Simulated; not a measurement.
# NbP2: element swaps in one structure, part 2 of 4

The structure type of NbP2 is kept and its elements are changed: Nb → Ta, P → Sb; Nb → Ta. Wanted are volume, gap and formation energy of each.

DFT PBEsol, scalar-relativistic, plane waves, PAW.

## 4. A loose first relaxation (TaSb2)

input.yaml reads:

```yaml
crystal:
  lattice:
    - [4.9461482807, -1.8175626298, 0.0102099976]
    - [4.9461482807, 1.8175626298, 0.0102099976]
    - [-4.0830986541, 0.0, 7.3499511373]
  atoms:
    - { symbol: Ta, position: [0.8407426317, 0.8407426317, 0.799948567] }
    - { symbol: Ta, position: [0.1592573683, 0.1592573683, 0.200051433] }
    - { symbol: Sb, position: [0.5972124218, 0.5972124218, 0.8986468139] }
    - { symbol: Sb, position: [0.4027875782, 0.4027875782, 0.1013531861] }
    - { symbol: Sb, position: [0.1343831097, 0.1343831097, 0.5259152985] }
    - { symbol: Sb, position: [0.8656168903, 0.8656168903, 0.4740847015] }
basis:
  ecutwfc: 420
kpoints:
  mp_grid: { grid: [6, 6, 4] }
hamiltonian:
  xc: pbesol
scf:
  occupations: { method: gaussian, width: 0.1 }
output:
  forces: true
  stress: true
  eigenvalues: true
relax:
  adjacent_minimum: "off"
  f_tol: 0.05
  max_steps: 60
  cell: { stress_tol: 0.5 }
```

Run with:

```
dft run input.yaml --threads 1 --pin off --max-ram 2560MiB --backend cpu --events-out ev --progress --plain --runs-dir out
```

What it wrote:

```text
Warning: RAYON_NUM_THREADS=1 ignored (pool sized by the plan → 1); use --threads N
Engine: dft, aarch64-unknown-linux-gnu
Pseudopotentials: kind: paw
Pseudopotential: Ta, paw, valence charge 13, recommended cutoff 420 eV (normal), Ta.paw
Pseudopotential: Sb, paw, valence charge 15, recommended cutoff 420 eV (normal), Sb.paw
Functional definition: PBEsol
  exchange = pbesol_x
  correlation = pbesol_c
Crystal: 6 atoms, lattice volume = 132.303 Å³
Basis set: ecut = 420 eV, 2579 PW (Γ), exchange–correlation on 72×72×120 points (8 copies of the dense FFT grid, shifted against one another)
Bands: 52, of which v1, the nominal top of the filled ones, is band 43 counted from 1 (42 counted from 0)
Symmetry: 4 space group operations
Space group: C2/m (ITA 12), of the structure as read, at distance tolerance 5.1e-5 Å
k-points: 47 of 144
Non-local potential: Ta, projectors of the file, l = 0: 3, l = 1: 2, l = 2: 2, l = 3: 1
Non-local potential: Sb, projectors of the file, l = 0: 2, l = 1: 2, l = 2: 2, l = 3: 2
PAW form: soft (Blöchl's): semilocal exchange-correlation on the pseudo side does not see the compensation charge
PAW frozen core: Ta, regenerated for the run's functional, and the local potential with it (the file was generated under x = pbe(κ = 0.804, μ = 0.2195149727645171), c = pbe(β = 0.06672455060314922))
PAW frozen core: Sb, regenerated for the run's functional, and the local potential with it (the file was generated under x = pbe(κ = 0.804, μ = 0.2195149727645171), c = pbe(β = 0.06672455060314922))
PAW one-centre angular grid: Ta, 590 points (default); XC on 64 Gauss nodes
PAW one-centre angular grid: Sb, 590 points (default); XC on 64 Gauss nodes
Initial density: superposition of atomic densities (neutral atoms: chi_scale 0, normalization atom), corrected by the library's trained network
Initial wavefunctions: pseudopotential atomic-orbital guess
Functional: x = pbesol(κ = 0.804, μ = 0.12345679012345678), c = pbesol(β = 0.046)
SCF iter   1: F=—  HF=-45245.898212 eV  |F-HF|=—  |Δ(HF+E_count)|=         —  Δρ=5.72e-3  dr2=3.21e-2  ethr=1.77e-3  ⟨swp⟩=6.9  Hψ=10707  notcnv=0
preconditioner: auto → Kerker (q_TF=auto, 2.539 Å⁻¹)  [metal: Δε(μ)=0.091 eV  Ē_g=7.272 eV  σ=0.100 eV  W_gap=0.46  n_scr=30 (ndim 8)  ℏωp=17.7 eV  f_vac=0.000  D(μ)=0.85/eV (n_scr^D=2)]
SCF iter   2: F=—  HF=-45245.893572 eV  |F-HF|=—  |Δ(HF+E_count)|=   4.64e-3  Δρ=3.15e-3  dr2=1.08e-2  ethr=3.73e-5  ⟨swp⟩=1.8  Hψ=4336  notcnv=0
SCF iter   3: F=—  HF=-45245.891844 eV  |F-HF|=—  |Δ(HF+E_count)|=   1.73e-3  Δρ=4.27e-4  dr2=3.94e-4  ethr=1.25e-5  ⟨swp⟩=2.3  Hψ=3358  notcnv=0
SCF iter   4: F=—  HF=-45245.891759 eV  |F-HF|=—  |Δ(HF+E_count)|=   8.49e-5  Δρ=1.15e-4  dr2=3.30e-5  ethr=4.58e-7  ⟨swp⟩=2.0  Hψ=3016  notcnv=0
SCF iter   5: F=—  HF=-45245.891728 eV  |F-HF|=—  |Δ(HF+E_count)|=   3.15e-5  Δρ=3.27e-5  dr2=2.72e-6  ethr=3.83e-8  ⟨swp⟩=2.0  Hψ=2997  notcnv=0
SCF iter   6: F=—  HF=-45245.891727 eV  |F-HF|=—  |Δ(HF+E_count)|=   4.33e-7  Δρ=1.10e-5  dr2=3.22e-7  ethr=3.16e-9  ⟨swp⟩=2.0  Hψ=3631  notcnv=0
SCF iter   7: F=-45245.891727 eV  HF=-45245.891727 eV  |F-HF|=1.97e-8  |Δ(HF+E_count)|=   5.68e-8  Δρ=2.78e-6  dr2=2.91e-8  ethr=1.16e-10  ⟨swp⟩=9.9  Hψ=9894  notcnv=0
SCF 1 converged in 7 iterations: F = -45245.891727 eV  dr2 = 2.91e-8
relax step   1: F+E_penalty+E_count = -45245.89172735 eV  Δ(F+E_penalty+E_count) = +0.000e0 eV  max|allowed force component| = 3.503e0 eV/Å  Δτ_max = 0.0000 Å  P = +2.198 GPa  Ω = 132.303 Å³  (7 SCF iters, dr2 threshold 1.00e-7 eV, accepted)
Crystal: 6 atoms, lattice volume = 130.894 Å³
Basis set: ecut = 420 eV, 2535 PW (Γ), exchange–correlation on 72×72×120 points (8 copies of the dense FFT grid, shifted against one another)
Initial density: handed on by an earlier stage of this run
Initial wavefunctions: those handed on with the density
iter 1 solved again at ethr=1.77e-3 eV; its pass at ethr=3.10e-3 eV (dr2=1.52e0 eV) is discarded
SCF iter   1: F=—  HF=-45246.630186 eV  |F-HF|=—  |Δ(HF+E_count)|=         —  Δρ=1.79e-2  dr2=1.53e0  ethr=1.77e-3  ⟨swp⟩=1.0  Hψ=14069  notcnv=0
preconditioner: auto → Kerker (q_TF=auto, 2.544 Å⁻¹)  [metal: Δε(μ)=0.067 eV  Ē_g=7.227 eV  σ=0.100 eV  W_gap=0.36  n_scr=38 (ndim 8)  ℏωp=17.8 eV  f_vac=0.000  D(μ)=1.09/eV (n_scr^D=2)]
SCF iter   2: F=—  HF=-45246.478190 eV  |F-HF|=—  |Δ(HF+E_count)|=   1.52e-1  Δρ=1.08e-2  dr2=6.45e-1  ethr=1.77e-3  ⟨swp⟩=1.5  Hψ=2527  notcnv=0
SCF iter   3: F=—  HF=-45246.370622 eV  |F-HF|=—  |Δ(HF+E_count)|=   1.08e-1  Δρ=1.71e-3  dr2=1.36e-2  ethr=7.50e-4  ⟨swp⟩=2.9  Hψ=3457  notcnv=0  defer=4
SCF iter   4: F=—  HF=-45246.368716 eV  |F-HF|=—  |Δ(HF+E_count)|=   1.91e-3  Δρ=5.10e-4  dr2=1.20e-3  ethr=1.58e-5  ⟨swp⟩=2.0  Hψ=3257  notcnv=0  defer=5
SCF iter   5: F=—  HF=-45246.368457 eV  |F-HF|=—  |Δ(HF+E_count)|=   2.59e-4  Δρ=1.52e-4  dr2=9.09e-5  ethr=1.39e-6  ⟨swp⟩=2.2  Hψ=3086  notcnv=0  defer=5
SCF iter   6: F=—  HF=-45246.368422 eV  |F-HF|=—  |Δ(HF+E_count)|=   3.53e-5  Δρ=5.01e-5  dr2=7.36e-6  ethr=1.06e-7  ⟨swp⟩=2.0  Hψ=2883  notcnv=0  defer=5
SCF iter   7: F=—  HF=-45246.368420 eV  |F-HF|=—  |Δ(HF+E_count)|=   1.42e-6  Δρ=1.75e-5  dr2=6.81e-7  ethr=8.56e-9  ⟨swp⟩=2.0  Hψ=3958  notcnv=0  defer=5
SCF iter   8: F=-45246.368420 eV  HF=-45246.368420 eV  |F-HF|=4.16e-8  |Δ(HF+E_count)|=   1.22e-7  Δρ=5.73e-6  dr2=6.46e-8  ethr=6.98e-10  ⟨swp⟩=9.0  Hψ=9540  notcnv=0
SCF 2 converged in 8 iterations: F = -45246.368420 eV  dr2 = 6.46e-8
relax step   2: F+E_penalty+E_count = -45246.36842021 eV  Δ(F+E_penalty+E_count) = -4.767e-1 eV  max|allowed force component| = 1.220e0 eV/Å  Δτ_max = 0.1953 Å  P = +2.681 GPa  Ω = 130.894 Å³  energy of the carried Pulay correction = +4.686e-4 eV  (8 SCF iters, dr2 threshold 6.00e-7 eV, accepted)
Crystal: 6 atoms, lattice volume = 133.579 Å³
Basis set: ecut = 420 eV, 2583 PW (Γ), exchange–correlation on 72×72×120 points (8 copies of the dense FFT grid, shifted against one another)
iter 1 solved again at ethr=3.21e-4 eV; its pass at ethr=3.10e-3 eV (dr2=2.76e-1 eV) is discarded
SCF iter   1: F=—  HF=-45246.582032 eV  |F-HF|=—  |Δ(HF+E_count)|=         —  Δρ=6.84e-3  dr2=2.76e-1  ethr=3.21e-4  ⟨swp⟩=1.0  Hψ=12822  notcnv=0
preconditioner: auto → Kerker (q_TF=auto, 2.535 Å⁻¹)  [metal: Δε(μ)=0.026 eV  Ē_g=7.203 eV  σ=0.100 eV  W_gap=0.14  n_scr=38 (ndim 8)  ℏωp=17.6 eV  f_vac=0.000  D(μ)=1.22/eV (n_scr^D=4)]
SCF iter   2: F=—  HF=-45246.554532 eV  |F-HF|=—  |Δ(HF+E_count)|=   2.75e-2  Δρ=4.11e-3  dr2=1.18e-1  ethr=3.21e-4  ⟨swp⟩=1.0  Hψ=2444  notcnv=0
SCF iter   3: F=—  HF=-45246.534673 eV  |F-HF|=—  |Δ(HF+E_count)|=   1.99e-2  Δρ=7.03e-4  dr2=2.99e-3  ethr=1.37e-4  ⟨swp⟩=2.0  Hψ=2958  notcnv=0
SCF iter   4: F=—  HF=-45246.534251 eV  |F-HF|=—  |Δ(HF+E_count)|=   4.22e-4  Δρ=2.43e-4  dr2=2.47e-4  ethr=3.47e-6  ⟨swp⟩=2.0  Hψ=3039  notcnv=0
SCF iter   5: F=—  HF=-45246.534171 eV  |F-HF|=—  |Δ(HF+E_count)|=   8.00e-5  Δρ=6.85e-5  dr2=2.16e-5  ethr=2.87e-7  ⟨swp⟩=2.7  Hψ=3834  notcnv=0
SCF iter   6: F=—  HF=-45246.534167 eV  |F-HF|=—  |Δ(HF+E_count)|=   4.12e-6  Δρ=2.31e-5  dr2=1.59e-6  ethr=2.51e-8  ⟨swp⟩=2.1  Hψ=3088  notcnv=0
SCF iter   7: F=-45246.534166 eV  HF=-45246.534166 eV  |F-HF|=7.92e-8  |Δ(HF+E_count)|=   2.98e-7  Δρ=8.51e-6  dr2=1.44e-7  ethr=6.98e-10  ⟨swp⟩=7.9  Hψ=9629  notcnv=0
SCF 3 converged in 7 iterations: F = -45246.534166 eV  dr2 = 1.44e-7
relax step   3: F+E_penalty+E_count = -45246.53416638 eV  Δ(F+E_penalty+E_count) = -1.657e-1 eV  max|allowed force component| = 4.920e-1 eV/Å  Δτ_max = 0.0581 Å  P = -0.525 GPa  Ω = 133.579 Å³  energy of the carried Pulay correction = -4.203e-4 eV  (7 SCF iters, dr2 threshold 6.00e-7 eV, accepted)
Crystal: 6 atoms, lattice volume = 132.894 Å³
Basis set: ecut = 420 eV, 2581 PW (Γ), exchange–correlation on 72×72×120 points (8 copies of the dense FFT grid, shifted against one another)
iter 1 solved again at ethr=6.49e-6 eV; its pass at ethr=3.10e-3 eV (dr2=5.58e-3 eV) is discarded
SCF iter   1: F=—  HF=-45246.553198 eV  |F-HF|=—  |Δ(HF+E_count)|=         —  Δρ=1.59e-3  dr2=5.75e-3  ethr=6.49e-6  ⟨swp⟩=2.1  Hψ=10811  notcnv=0
preconditioner: auto → Kerker (q_TF=auto, 2.537 Å⁻¹)  [metal: Δε(μ)=0.042 eV  Ē_g=7.192 eV  σ=0.100 eV  W_gap=0.23  n_scr=38 (ndim 8)  ℏωp=17.6 eV  f_vac=0.000  D(μ)=1.20/eV (n_scr^D=4)]
SCF iter   2: F=—  HF=-45246.552527 eV  |F-HF|=—  |Δ(HF+E_count)|=   6.70e-4  Δρ=9.75e-4  dr2=2.61e-3  ethr=6.49e-6  ⟨swp⟩=1.0  Hψ=2444  notcnv=0
SCF iter   3: F=—  HF=-45246.551992 eV  |F-HF|=—  |Δ(HF+E_count)|=   5.35e-4  Δρ=1.36e-4  dr2=6.17e-5  ethr=3.03e-6  ⟨swp⟩=2.0  Hψ=2996  notcnv=0
SCF iter   4: F=—  HF=-45246.551968 eV  |F-HF|=—  |Δ(HF+E_count)|=   2.44e-5  Δρ=4.57e-5  dr2=5.73e-6  ethr=7.18e-8  ⟨swp⟩=2.0  Hψ=3110  notcnv=0
iter 5 did not close the SCF: its close was put off for the readings that it lacked (scf_convergence_deferred on its scf_iter line)
SCF iter   5: F=-45246.551966 eV  HF=-45246.551967 eV  |F-HF|=1.90e-7  |Δ(HF+E_count)|=   1.13e-6  Δρ=9.26e-6  dr2=2.67e-7  ethr=6.66e-9  ⟨swp⟩=3.0  Hψ=4100  notcnv=0
SCF iter   6: F=-45246.551966 eV  HF=-45246.551966 eV  |F-HF|=1.22e-8  |Δ(HF+E_count)|=   3.96e-8  Δρ=2.73e-6  dr2=1.97e-8  ethr=3.10e-10  ⟨swp⟩=4.2  Hψ=8661  notcnv=0
SCF 4 converged in 6 iterations: F = -45246.551966 eV  dr2 = 1.97e-8
relax step   4: F+E_penalty+E_count = -45246.55196648 eV  Δ(F+E_penalty+E_count) = -1.780e-2 eV  max|allowed force component| = 2.960e-2 eV/Å  Δτ_max = 0.0298 Å  P = -0.214 GPa  Ω = 132.894 Å³  energy of the carried Pulay correction = -1.952e-4 eV  (6 SCF iters, dr2 threshold 6.00e-7 eV, accepted)
Basis set: ecut = 420 eV, 2581 PW (Γ), exchange–correlation on 80×80×120 points (8 copies of the dense FFT grid, shifted against one another)
Initial wavefunctions: pseudopotential atomic-orbital guess (no wavefunctions were taken with the density)
iter 1 solved again at ethr=3.88e-8 eV; its pass at ethr=3.10e-3 eV (dr2=3.33e-5 eV) is discarded
SCF iter   1: F=—  HF=-45246.552206 eV  |F-HF|=—  |Δ(HF+E_count)|=         —  Δρ=1.47e-4  dr2=9.09e-7  ethr=3.88e-8  ⟨swp⟩=3.9  Hψ=16982  notcnv=0
preconditioner: auto → Kerker (q_TF=auto, 2.537 Å⁻¹)  [metal: Δε(μ)=0.043 eV  Ē_g=7.190 eV  σ=0.100 eV  W_gap=0.24  n_scr=38 (ndim 8)  ℏωp=17.6 eV  f_vac=0.000  D(μ)=1.21/eV (n_scr^D=4)]
SCF iter   2: F=—  HF=-45246.552297 eV  |F-HF|=—  |Δ(HF+E_count)|=   9.09e-5  Δρ=7.48e-5  dr2=2.51e-7  ethr=1.06e-9  ⟨swp⟩=1.3  Hψ=2468  notcnv=0
iter 3 did not close the SCF: its close was put off for the readings that it lacked (scf_convergence_deferred on its scf_iter line)
SCF iter   3: F=-45246.552302 eV  HF=-45246.552302 eV  |F-HF|=1.11e-9  |Δ(HF+E_count)|=   4.82e-6  Δρ=1.27e-6  dr2=2.60e-9  ethr=2.92e-10  ⟨swp⟩=2.3  Hψ=4162  notcnv=0
iter 4 did not close the SCF: its close was put off for the readings that it lacked (scf_convergence_deferred on its scf_iter line)
SCF iter   4: F=-45246.552302 eV  HF=-45246.552302 eV  |F-HF|=5.09e-10  |Δ(HF+E_count)|=  2.91e-11  Δρ=4.21e-7  dr2=7.28e-10  ethr=3.02e-12  ⟨swp⟩=2.5  Hψ=3755  notcnv=0
iter 5 did not close the SCF: its close was put off for the readings that it lacked (scf_convergence_deferred on its scf_iter line)
SCF iter   5: F=-45246.552302 eV  HF=-45246.552302 eV  |F-HF|=2.18e-11  |Δ(HF+E_count)|=  1.24e-10  Δρ=1.36e-7  dr2=6.05e-11  ethr=1.00e-12  ⟨swp⟩=2.0  Hψ=2874  notcnv=0
SCF iter   6: F=-45246.552302 eV  HF=-45246.552302 eV  |F-HF|=0.00e0  |Δ(HF+E_count)|=  7.28e-12  Δρ=3.25e-8  dr2=3.27e-12  ethr=1.00e-12  ⟨swp⟩=2.2  Hψ=5982  notcnv=0
SCF 5 converged in 6 iterations: F = -45246.552302 eV  dr2 = 3.27e-12
relax step   5: F+E_penalty+E_count = -45246.55230154 eV  Δ(F+E_penalty+E_count) = -3.351e-4 eV  max|allowed force component| = 2.968e-2 eV/Å  Δτ_max = 0.0000 Å  P = -0.217 GPa  Ω = 132.894 Å³  stress off target by 4.21e-1 GPa  SCF on the basis re-selected at this cell (its energy is not comparable with the rows above)  (6 SCF iters)
basis re-selected at this cell: Δ(F+E_penalty+E_count) = -3.351e-4 eV, ΔP = -0.003 GPa vs the last step (what re-selecting the basis moved, of the pressure what is left beyond the Pulay correction that the steps carried, after the strain that the cell walked since its last selection, with what the two solves' SCF thresholds leave and, on support functions, any second-order correction that the steps lacked; it is no measure of the basis error at this ecutwfc). The dense FFT grid was sized anew with the basis: this SCF ran on 40×40×60 points, the steps before it on 36×36×60, so part of this shift can come from that change (see relax.cell in the input reference). This SCF's stress stands 4.21e-1 GPa from its target on what of the cell is left free (relax.cell.stress_tol is 5.00e-1 GPa) and its largest allowed force component is 2.97e-2 eV/Å (relax.f_tol is 5.00e-2 eV/Å): within both
SCF converged after 6 iterations
Free energy (F): -45246.552302 eV
Harris-Foulkes:  -45246.552302 eV  (|F-HF|=0.00e0)
Internal energy: -45246.546267 eV  (E = F + TS)
E sigma→0 (E₀):  -45246.549284 eV
Entropy (-TS):   -0.006034 eV (-1.006 meV/atom)
Fermi energy:    14.611238 eV
--- Per-component energies (eV) ---
  E_band       = -719.407240
  E_kinetic    = 1570.932830
  E_local      = -6786.331649  (includes V_loc(G=0)·N_el)
  E_nonlocal   = 1496.987922
  E_hartree    = 3009.339033
  E_xc         = -987.861472
  E_vxc        = -799.699964  (∫ρ·V_xc dr)
  E_paw        = -34551.205488  (= ΣΔE_a)
  E_vpaw       = -2219.974729  (= ΣTr[D̂ρ^β])
  E_aug_tail   = 0.000278  (compensation charges beyond the density's cutoff)
  E_ewald      = -9000.162443
  E_core_change = 1.754721  (= ΣΔE_core)
  E_smearing   = -0.006034  (= −TS)
  E_closure    = -0.000000  (closes the sum)
  Σ components = -45246.552302   (vs F -45246.552302, Δ=0.00e0)
--- Forces (eV/Å), atoms counted from 1 ---
  atom   1  Ta     0.00530715    -0.00000000     0.02899065
  atom   2  Ta    -0.00530715     0.00000000    -0.02899065
  atom   3  Sb    -0.02967617    -0.00000000     0.00612561
  atom   4  Sb     0.02967617     0.00000000    -0.00612561
  atom   5  Sb     0.01954387    -0.00000000     0.02224796
  atom   6  Sb    -0.01954387     0.00000000    -0.02224796
  max |Σ_I F_I| component: 3.47e-18 eV/Å
--- Stress (GPa, compression-positive) ---
       -0.294551      -0.000000      -0.176182
       -0.000000      -0.181452      -0.000000
       -0.176182      -0.000000      -0.174365
  P = ⅓ Tr σ = -0.2168 GPa (-2.168 kbar)
--- Band table (eV; the first three rows and the last of 47) ---
  k-point 0: bands = ["-53.4165", "-53.4071", "-20.0000", "-19.9765", "-19.9522", "-19.9482", "-19.9255", "-19.7979", "-14.3827", "-14.3011", "-14.2764", "-14.2491", "-14.2164", "-14.1870", "-14.1771", "-14.1719", "-14.1662", "-14.1225", "-14.0864", "-14.0776", "-14.0666", "-14.0546", "-14.0393", "-14.0319", "-14.0312", "-14.0291", "-14.0183", "-13.9838", "1.7546", "3.8979", "5.4469", "6.9991", "8.7880", "9.4293", "10.3501", "11.7624", "12.7508", "12.8984", "12.9504", "13.0595", "13.6475", "13.7989", "14.1352", "15.3244", "16.1179", "16.9047", "16.9593", "17.4423", "17.7946", "18.1310", "18.5371", "18.8328"]
  k-point 1: bands = ["-53.4165", "-53.4071", "-19.9998", "-19.9761", "-19.9527", "-19.9479", "-19.9258", "-19.7980", "-14.3826", "-14.3012", "-14.2763", "-14.2489", "-14.2164", "-14.1870", "-14.1772", "-14.1710", "-14.1661", "-14.1222", "-14.0874", "-14.0779", "-14.0666", "-14.0545", "-14.0391", "-14.0325", "-14.0314", "-14.0290", "-14.0181", "-13.9839", "1.9335", "3.3769", "5.7588", "7.0621", "9.0059", "9.6422", "10.2485", "12.0201", "12.0965", "12.7170", "12.9553", "13.1389", "13.5319", "13.8577", "13.9334", "15.4582", "16.2658", "16.3857", "16.8688", "17.4954", "17.6549", "18.1214", "18.7702", "19.0013"]
  k-point 2: bands = ["-53.4165", "-53.4071", "-19.9995", "-19.9757", "-19.9533", "-19.9476", "-19.9261", "-19.7981", "-14.3826", "-14.3013", "-14.2761", "-14.2486", "-14.2164", "-14.1870", "-14.1773", "-14.1702", "-14.1661", "-14.1220", "-14.0884", "-14.0783", "-14.0665", "-14.0545", "-14.0388", "-14.0331", "-14.0316", "-14.0289", "-14.0178", "-13.9840", "2.2767", "2.7950", "5.9449", "7.1126", "9.4931", "9.7098", "10.4578", "10.9579", "12.6534", "12.7341", "12.7374", "12.9732", "13.3949", "13.6235", "14.4327", "14.8833", "16.4287", "16.5575", "16.6253", "17.5485", "17.5877", "18.0417", "18.6411", "19.1796"]
  k-point 46: bands = ["-53.4165", "-53.4071", "-20.0009", "-19.9791", "-19.9537", "-19.9474", "-19.9249", "-19.7981", "-14.4134", "-14.3703", "-14.2670", "-14.2184", "-14.1938", "-14.1819", "-14.1669", "-14.1556", "-14.1406", "-14.1368", "-14.0937", "-14.0849", "-14.0611", "-14.0486", "-14.0399", "-14.0379", "-14.0370", "-14.0234", "-14.0036", "-13.9923", "3.1048", "3.4726", "4.9600", "5.0542", "8.4813", "8.9688", "12.2513", "12.8205", "12.8615", "13.0027", "13.1386", "13.5517", "14.1008", "14.1043", "14.7438", "15.0467", "15.6335", "16.2248", "16.3455", "17.4530", "17.7365", "17.7861", "18.5973", "18.9957"]
--- Relaxed structure (4 steps of the walk, 4 accepted, 1 SCFs on fresh bases) ---
  F+E_penalty+E_count = -45246.55230154 eV   max|allowed force component| = 2.968e-2 eV/Å   (the final SCF, on the basis selected at the relaxed cell)
  cell:  # Å, volume = 132.8939 Å³
    - [5.119218061956636, -1.8170707668513086, 0.01794104839036781]
    - [5.119218061956636, 1.8170707668513086, 0.01794104839036781]
    - [-4.214024276044254, 1.1867969789872249e-32, 7.128540165958355]
  atoms:
    - { symbol: Ta, position: [0.8492336662395745, 0.8492336662395745, 0.8112947769382857] }
    - { symbol: Ta, position: [0.15076633376042528, 0.15076633376042528, 0.18870522306171425] }
    - { symbol: Sb, position: [0.5950222343186761, 0.5950222343186761, 0.8864488247587828] }
    - { symbol: Sb, position: [0.4049777656813239, 0.4049777656813239, 0.11355117524121719] }
    - { symbol: Sb, position: [0.14779747960082634, 0.14779747960082634, 0.5343104609796951] }
    - { symbol: Sb, position: [0.8522025203991735, 0.8522025203991735, 0.46568953902030463] }
```

Wall time 1.8 min (1 thread of Arm Neoverse V2, shared host); peak memory 0.57 GiB.

Relaxation path:

| step | energy from step 1 (eV/cell) | largest force component (eV/Å) | pressure (GPa) | volume (Å³) |
| --- | --- | --- | --- | --- |
| 1 | 0.0000 | 3.5030 | 2.20 | 132.30 |
| 2 | -0.4767 | 1.2201 | 2.68 | 130.89 |
| 3 | -0.6424 | 0.4920 | -0.52 | 133.58 |
| 4 | -0.6602 | 0.0296 | -0.21 | 132.89 |
| 5 | -0.6606 | 0.0297 | -0.22 | 132.89 |

Step 1 is the start. Step 5 repeats the geometry before it on a plane-wave basis chosen anew for that cell, so its energy need not be comparable with the rows above.

Lengths and angles in the start's conventional setting:

|  | before | after | change |
| --- | --- | --- | --- |
| a (Å) | 9.892 | 10.238 | +3.5 % |
| b (Å) | 3.635 | 3.634 | 0.0 % |
| c (Å) | 8.408 | 8.281 | -1.5 % |
| β (°) | 118.94 | 120.39 | +1.2 % |
| volume (Å³/atom) | 22.05 | 22.15 | +0.4 % |
| shortest distance (Å) | 2.477 | 2.783 | +12.3 % |
| space group (0.01 Å) | C2/m | C2/m | same |

The run keeps the 4 symmetry operations of the start, so it could not have lowered the symmetry.

(Continued in part 3 of 4.)
